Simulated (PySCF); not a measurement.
**AlSe at other levels of theory**

What do other methods print for AlSe?

The runs use PySCF 2.14.0; each script names its method and basis.

6 further runs of the same task are left out: 6 that didn't finish.

### 1 Starting geometry

AlSe: 2 atoms, charge 0, spin multiplicity 2.

Bond lengths: Al1–Se2 2.195 Å.

### 2 The run that the others are compared with

File input.py:

```python
from pyscf import gto, dft

mol = gto.M(
    atom='Al 0 0 0; Se 0 0 2.195',
    basis='crenbl',
    ecp={'Al': 'crenbl', 'Se': 'crenbl'},
    charge=0,
    spin=1,
    symmetry=True,
    verbose=4,
)
mf = dft.ROKS(mol, xc='wb97')
mf.kernel()
mf.dip_moment()
print('orbital energies (hartree):', mf.mo_energy[..., max(0, mol.nelec[1]-3):mol.nelec[0]+3].round(4))
```

Command:

```bash
> python input.py
```

Its log is not repeated here.

It gives: E(SCF) = -136.549673 Eh, 11 cycles, μ = 4.12 D.

The bond length is a typed value, not an optimised one.

### 3 B3lyp

Run 1 changes functional: wb97 → b3lyp.

input.py, as its differences from that of step 2:

```diff
@@ -11,3 +11,3 @@
 )
-mf = dft.ROKS(mol, xc='wb97')
+mf = dft.ROKS(mol, xc='b3lyp')
 mf.kernel()
```

Command:

```bash
> python input.py
```

What it wrote (excerpt; [...] marks lines left out):

```text
[lines on the frontier levels of each cycle are left out]
PySCF version 2.14.0

[INPUT] verbose = 4
[INPUT] num. atoms = 2
[INPUT] num. electrons = 19
[INPUT] charge = 0
[INPUT] spin (= nelec alpha-beta = 2S) = 1
[INPUT] symmetry True subgroup None
[INPUT] Mole.unit = angstrom
[INPUT] Symbol           X                Y                Z      unit          X                Y                Z       unit  Magmom
[INPUT]  1 Al     0.000000000000   0.000000000000   0.000000000000 AA    0.000000000000   0.000000000000   0.000000000000 Bohr   0.0
[INPUT]  2 Se     0.000000000000   0.000000000000   2.195000000000 AA    0.000000000000   0.000000000000   4.147948843420 Bohr   0.0

nuclear repulsion = 11.5719845668155
point group symmetry = Coov
symmetry origin: [0.         0.         3.00064384]
symmetry axis x: [1. 0. 0.]
symmetry axis y: [0. 1. 0.]
symmetry axis z: [0. 0. 1.]
num. orbitals of irrep A1 = 18
num. orbitals of irrep E1x = 11
num. orbitals of irrep E1y = 11
num. orbitals of irrep E2x = 4
num. orbitals of irrep E2y = 4
number of shells = 18
number of NR pGTOs = 48
number of NR cGTOs = 48
basis = crenbl
ecp = {'Al': 'crenbl', 'Se': 'crenbl'}

******** <class 'pyscf.dft.rks_symm.SymAdaptedROKS'> ********
method = SymAdaptedROKS
initial guess = minao
damping factor = 0
level_shift factor = 0
DIIS = <class 'pyscf.scf.diis.CDIIS'>
diis_start_cycle = 1
diis_space = 8
diis_damp = 0
SCF conv_tol = 1e-09
SCF conv_tol_grad = None
SCF max_cycles = 50
direct_scf = True
direct_scf_tol = 1e-13
num. doubly occ = 9  num. singly occ = 1
XC library pyscf.dft.libxc version 7.0.0
    S. Lehtola, C. Steigemann, M. J.T. Oliveira, and M. A.L. Marques.,  SoftwareX 7, 1–5 (2018)
XC functionals = b3lyp
    P. J. Stephens, F. J. Devlin, C. F. Chabalowski, and M. J. Frisch.,  J. Phys. Chem. 98, 11623 (1994)
radial grids:
    Treutler-Ahlrichs [JCP 102, 346 (1995); DOI:10.1063/1.469408] (M4) radial grids

becke partition: Becke, JCP 88, 2547 (1988); DOI:10.1063/1.454033
pruning grids: <function nwchem_prune>
grids dens level: 3
symmetrized grids: True
atomic radii adjust function: <function treutler_atomic_radii_adjust>
small_rho_cutoff = 0
Freeze 0 electrons in irreps []
    19 free electrons in irreps A1 E1x E1y E2x E2y
Set gradient conv threshold to 3.16228e-05
tot grids = 39608
init E= -130.861664096032
cycle= 1 E= -135.965368388172  delta_E= -5.1  |g|= 0.696  |ddm|= 1.71
cycle= 2 E= -134.059737411456  delta_E= 1.91  |g|= 1.69  |ddm|= 2.15
cycle= 3 E= -135.245557502263  delta_E= -1.19  |g|= 0.654  |ddm|= 5.58
cycle= 4 E= -136.154541592041  delta_E= -0.909  |g|= 0.0745  |ddm|= 5.27
cycle= 5 E= -136.153833496152  delta_E= 0.000708  |g|= 0.0557  |ddm|= 0.124
cycle= 6 E= -136.155389987914  delta_E= -0.00156  |g|= 0.0218  |ddm|= 0.0373
cycle= 7 E= -136.155661798109  delta_E= -0.000272  |g|= 0.00813  |ddm|= 0.0183
cycle= 8 E= -136.155701966177  delta_E= -4.02e-05  |g|= 0.0013  |ddm|= 0.00922
cycle= 9 E= -136.155703290711  delta_E= -1.32e-06  |g|= 6.43e-05  |ddm|= 0.00243
cycle= 10 E= -136.155703309599  delta_E= -1.89e-08  |g|= 3.28e-05  |ddm|= 0.000415
cycle= 11 E= -136.155703311755  delta_E= -2.16e-09  |g|= 1.6e-05  |ddm|= 0.000181
cycle= 12 E= -136.155703311791  delta_E= -3.57e-11  |g|= 1.42e-05  |ddm|= 1.51e-05
Extra cycle  E= -136.155703311793  delta_E= -2.33e-12  |g|= 1.26e-05  |ddm|= 2.36e-06
converged SCF energy = -136.155703311793
Dipole moment(X, Y, Z, Debye):  0.00000,  0.00000, -3.54230
orbital energies (hartree): [-0.3606 -0.2431 -0.2431 -0.2102 -0.0643 -0.0643  0.0233]
```

Run time: 2.9 s. Hardware: 1 thread, shared host.

Outcome: E(SCF) = -136.155703 Eh, 12 cycles, μ = 3.54 D.

### 4 Bp86

Run 2 changes functional: wb97 → bp86.

input.py, as its differences from that of step 2:

```diff
@@ -11,3 +11,3 @@
 )
-mf = dft.ROKS(mol, xc='wb97')
+mf = dft.ROKS(mol, xc='bp86')
 mf.kernel()
```

Command:

```bash
> python input.py
```

What it wrote (excerpt; [...] marks lines left out):

```text
[lines on the frontier levels of each cycle are left out]
[... 47 set-up lines left out, the same as in an earlier log ...]
XC functionals = bp86
    A. D. Becke.,  Phys. Rev. A 38, 3098 (1988)
    J. P. Perdew.,  Phys. Rev. B 33, 8822 (1986)
[... 13 set-up lines left out, the same as in an earlier log ...]
init E= -131.461280400833
cycle= 1 E= -136.447723903118  delta_E= -4.99  |g|= 0.847  |ddm|= 1.72
cycle= 2 E= -133.717454079929  delta_E= 2.73  |g|= 1.76  |ddm|=  2.6
cycle= 3 E= -135.553540394855  delta_E= -1.84  |g|= 0.853  |ddm|= 5.98
cycle= 4 E= -136.635168341408  delta_E= -1.08  |g|= 0.287  |ddm|= 5.52
cycle= 5 E= -136.688049074327  delta_E= -0.0529  |g|= 0.151  |ddm|= 0.321
cycle= 6 E= -136.685740832454  delta_E= 0.00231  |g|= 0.149  |ddm|= 0.0563
cycle= 7 E= -136.693656480524  delta_E= -0.00792  |g|= 0.0938  |ddm|= 0.0622
cycle= 8 E= -136.698937131812  delta_E= -0.00528  |g|= 0.0258  |ddm|= 0.085
cycle= 9 E= -136.6993206905  delta_E= -0.000384  |g|= 0.00258  |ddm|= 0.0246
cycle= 10 E= -136.699324619917  delta_E= -3.93e-06  |g|= 0.000333  |ddm|= 0.00285
cycle= 11 E= -136.699324698506  delta_E= -7.86e-08  |g|= 3.58e-05  |ddm|= 0.000509
cycle= 12 E= -136.699324699181  delta_E= -6.75e-10  |g|= 2.09e-05  |ddm|= 6.72e-05
Extra cycle  E= -136.6993246977  delta_E= 1.48e-09  |g|= 5.46e-05  |ddm|= 7.12e-05
converged SCF energy = -136.6993246977
Dipole moment(X, Y, Z, Debye):  0.00000,  0.00000, -3.21544
orbital energies (hartree): [-0.3352 -0.2217 -0.2217 -0.2095 -0.0869 -0.0869  0.0036]
```

Run time: 2.6 s. Hardware: 1 thread, shared host.

Result: E(SCF) = -136.699325 Eh, 12 cycles, μ = 3.22 D.

### 5 MP2 (UHF)

Run 3 changes step after the SCF: none → mp2; SCF type: ROKS → UHF; functional: wb97 → none (Hartree–Fock).

File input.py:

```python
from pyscf import gto, scf, mp

mol = gto.M(
    atom='Al 0 0 0; Se 0 0 2.195',
    basis='crenbl',
    ecp={'Al': 'crenbl', 'Se': 'crenbl'},
    charge=0,
    spin=1,
    symmetry=True,
    verbose=4,
)
mf = scf.UHF(mol)
mf.kernel()
mp.MP2(mf).kernel()
mf.dip_moment()
print('orbital energies (hartree):', [e[max(0, n-3):n+3].round(4) for e, n in zip(mf.mo_energy, mol.nelec)])
```

Command:

```bash
> python input.py
```

What it wrote (excerpt; [...] marks lines left out):

```text
[lines on the frontier levels of each cycle are left out]
[... 30 set-up lines left out, the same as in an earlier log ...]
******** <class 'pyscf.scf.uhf_symm.SymAdaptedUHF'> ********
method = SymAdaptedUHF
[... 12 set-up lines left out, the same as in an earlier log ...]
number electrons alpha = 10  beta = 9
[... 3 set-up lines left out, the same as in an earlier log ...]
init E= -127.817359529163

cycle= 1 E= -133.215231823214  delta_E= -5.4  |g|= 0.378  |ddm|= 1.86
cycle= 2 E= -133.265212013322  delta_E= -0.05  |g|= 0.26  |ddm|= 0.894
cycle= 3 E= -133.317866859474  delta_E= -0.0527  |g|= 0.0435  |ddm|= 0.389
cycle= 4 E= -133.319899481282  delta_E= -0.00203  |g|= 0.012  |ddm|= 0.107
cycle= 5 E= -133.320212377063  delta_E= -0.000313  |g|= 0.00419  |ddm|= 0.0587
cycle= 6 E= -133.320243832547  delta_E= -3.15e-05  |g|= 0.000868  |ddm|= 0.0202
cycle= 7 E= -133.320246407075  delta_E= -2.57e-06  |g|= 0.000421  |ddm|= 0.00429
cycle= 8 E= -133.320247365083  delta_E= -9.58e-07  |g|= 0.000297  |ddm|= 0.00171
cycle= 9 E= -133.320248236201  delta_E= -8.71e-07  |g|= 0.000183  |ddm|= 0.0021
cycle= 10 E= -133.320248601481  delta_E= -3.65e-07  |g|= 9.91e-05  |ddm|= 0.00171
cycle= 11 E= -133.320248699295  delta_E= -9.78e-08  |g|= 4.97e-05  |ddm|= 0.00103
cycle= 12 E= -133.320248723536  delta_E= -2.42e-08  |g|= 2.38e-05  |ddm|= 0.000563
cycle= 13 E= -133.320248728008  delta_E= -4.47e-09  |g|= 1.13e-05  |ddm|= 0.000236
cycle= 14 E= -133.320248729058  delta_E= -1.05e-09  |g|= 3.77e-06  |ddm|= 0.000133
cycle= 15 E= -133.32024872914  delta_E= -8.24e-11  |g|= 1.12e-06  |ddm|= 3.71e-05
Extra cycle  E= -133.320248729143  delta_E= -2.33e-12  |g|= 5.83e-07  |ddm|= 3.49e-06
converged SCF energy = -133.320248729143  <S^2> = 0.77607877  2S+1 = 2.0259109

******** <class 'pyscf.mp.ump2.UMP2'> ********
nocc = (np.int64(10), np.int64(9)), nmo = (48, 48)
E(UMP2) = -133.660045608145  E_corr = -0.339796879002567
E(SCS-UMP2) = -133.632553585079  E_corr = -0.312304855936498
E_corr(same-spin) = -0.110136229461442
E_corr(oppo-spin) = -0.229660649541126
Dipole moment(X, Y, Z, Debye):  0.00000,  0.00000, -4.91405
orbital energies (hartree): [array([-0.3615, -0.3325, -0.3325,  0.0194,  0.0194,  0.109 ]), array([-0.4192, -0.3263, -0.3263, -0.0433,  0.042 ,  0.042 ])]
```

Run time: 1.2 s. Hardware: 1 thread, shared host.

Outcome: E(SCF) = -133.320249 Eh, 15 cycles, E(MP2) − E(SCF) = -0.33980 Eh, ⟨S²⟩ = 0.776, μ = 4.91 D (of the SCF density).

### 6 Comparison

| run | E(SCF) (hartree) | from base (eV) | cycles | gap, α spin (eV) | SCF dipole (D) | after the SCF |
| --- | --- | --- | --- | --- | --- | --- |
| base | -136.549673 | 0 | 11 | n/a | 4.12 | n/a |
| b3lyp | -136.155703 | not comparable | 12 | n/a | 3.54 | n/a |
| bp86 | -136.699325 | not comparable | 12 | n/a | 3.22 | n/a |
| MP2 (UHF) | -133.320249 | not comparable | 15 | 9.58 | 4.91 | MP2 correlation -9.246 eV |

Wall time on 1 thread, shared host, start-up included: base 2.9 s; b3lyp 2.9 s; bp86 2.6 s; MP2 (UHF) 1.2 s.

In words: Total energies of different functionals can't be compared with each other; differences within one functional can.
